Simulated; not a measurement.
**LiC6: structure types compared**

2 trial structures of LiC6 are relaxed, then compared.

Computed with an electronic-structure code (DFT PBE, scalar-relativistic, plane waves, PAW, unless a step's input says otherwise).

3 further runs of the same task are left out: 1 that didn't finish, 2 set aside as unsound or not needed.

### Step 1. The system as given

It takes space group P6/mmm (No. 191, hexagonal). Conventional cell: a = 4.307 Å, b = 4.307 Å, c = 3.650 Å, α = 90.00°, β = 90.00°, γ = 120.00°. Li (site symmetry 6/mmm) is surrounded by 12 C at 2.32 Å. C (site symmetry m2m) has 3 C at 1.43 to 1.44 Å as nearest neighbours.

Structure file:

```cif
data_structure
_symmetry_space_group_name_H-M 'P 1'
_symmetry_Int_Tables_number 1
_cell_length_a 4.3069
_cell_length_b 4.3069
_cell_length_c 3.6495
_cell_angle_alpha 90.000
_cell_angle_beta 90.000
_cell_angle_gamma 120.000
_cell_volume 58.63
loop_
_atom_site_label
_atom_site_type_symbol
_atom_site_fract_x
_atom_site_fract_y
_atom_site_fract_z
_atom_site_occupancy
Li1 Li 0.00000 0.00000 0.00000 1
C1 C 0.00000 0.33361 0.50000 1
C2 C 0.66639 0.66639 0.50000 1
C3 C 0.33361 0.00000 0.50000 1
C4 C 0.00000 0.66639 0.50000 1
C5 C 0.33361 0.33361 0.50000 1
C6 C 0.66639 0.00000 0.50000 1
```

This is candidate A: structure listed in a database for this formula (P6/mmm, No. 191).

### Step 2. Quick check of gap, pressure and forces (candidate A)

input.yaml

```yaml
crystal:
  lattice:
    - [4.3069321529, 0.0, 0.0]
    - [-2.1534660765, 3.7299126568, 0.0]
    - [0.0, 0.0, 3.6495039]
  atoms:
    - { symbol: Li, position: [0.0, 0.0, 0.0] }
    - { symbol: C, position: [0.0, 0.3336124, 0.5] }
    - { symbol: C, position: [0.6663876, 0.6663876, 0.5] }
    - { symbol: C, position: [0.3336124, 0.0, 0.5] }
    - { symbol: C, position: [0.0, 0.6663876, 0.5] }
    - { symbol: C, position: [0.3336124, 0.3336124, 0.5] }
    - { symbol: C, position: [0.6663876, 0.0, 0.5] }
basis:
  ecutwfc: 420
kpoints:
  mp_grid: { grid: [6, 6, 6] }
hamiltonian:
  xc: pbe
scf:
  occupations: { method: gaussian, width: 0.1 }
  lower_state_search: "off"
output:
  forces: true
  stress: true
  eigenvalues: true
```

Run with:

```console
$ dft run input.yaml --threads 1 --pin off --max-ram 2560MiB --backend cpu --events-out ev --progress --plain --runs-dir out
```

What it wrote, shortened:

```text
[...]
SCF converged after 6 iterations
Free energy (F): -1710.402772 eV
[...]
E sigma→0 (E₀):  -1710.399718 eV
Entropy (-TS):   -0.006107 eV (-0.872 meV/atom)
Fermi energy:    8.815629 eV
[...]
--- Forces (eV/Å), atoms counted from 1 ---
  atom   1  Li     0.00000000     0.00000000     0.00000000
  atom   2  C     -0.01189991     0.02061125     0.00000000
  atom   3  C     -0.01189991    -0.02061125     0.00000000
  atom   4  C      0.02379983     0.00000000     0.00000000
  atom   5  C      0.01189991    -0.02061125     0.00000000
  atom   6  C      0.01189991     0.02061125     0.00000000
  atom   7  C     -0.02379983    -0.00000000     0.00000000
[...]
--- Stress (GPa, compression-positive) ---
        4.028441      -0.000000       0.000000
        0.000000       4.028441       0.000000
        0.000000       0.000000       2.750429
  P = ⅓ Tr σ = 3.6024 GPa (36.024 kbar)
--- Band table (eV; the first three rows and the last of 28) ---
  k-point 0: bands = ["-38.9329", "-12.1164", "-5.4174", "-5.4174", "-5.1104", "-5.1104", "-3.2298", "-2.9497", "0.0448", "4.3849", "4.3849", "7.3334", "7.3334", "7.6826", "7.6826", "10.3413", "15.1757", "15.1757", "16.0777", "16.0777", "16.8148"]
[...]
```

It took 1.7 s on 1 thread of Intel Xeon Platinum 8488C (Sapphire Rapids), shared host; peak memory 0.34 GiB.

The probe gives pressure 3.6 GPa, largest force 0.02 eV/Å, gap on this mesh none (metal). The gap decides the next run's mesh: 12×12×10 points.

[end of part 1 of 4]
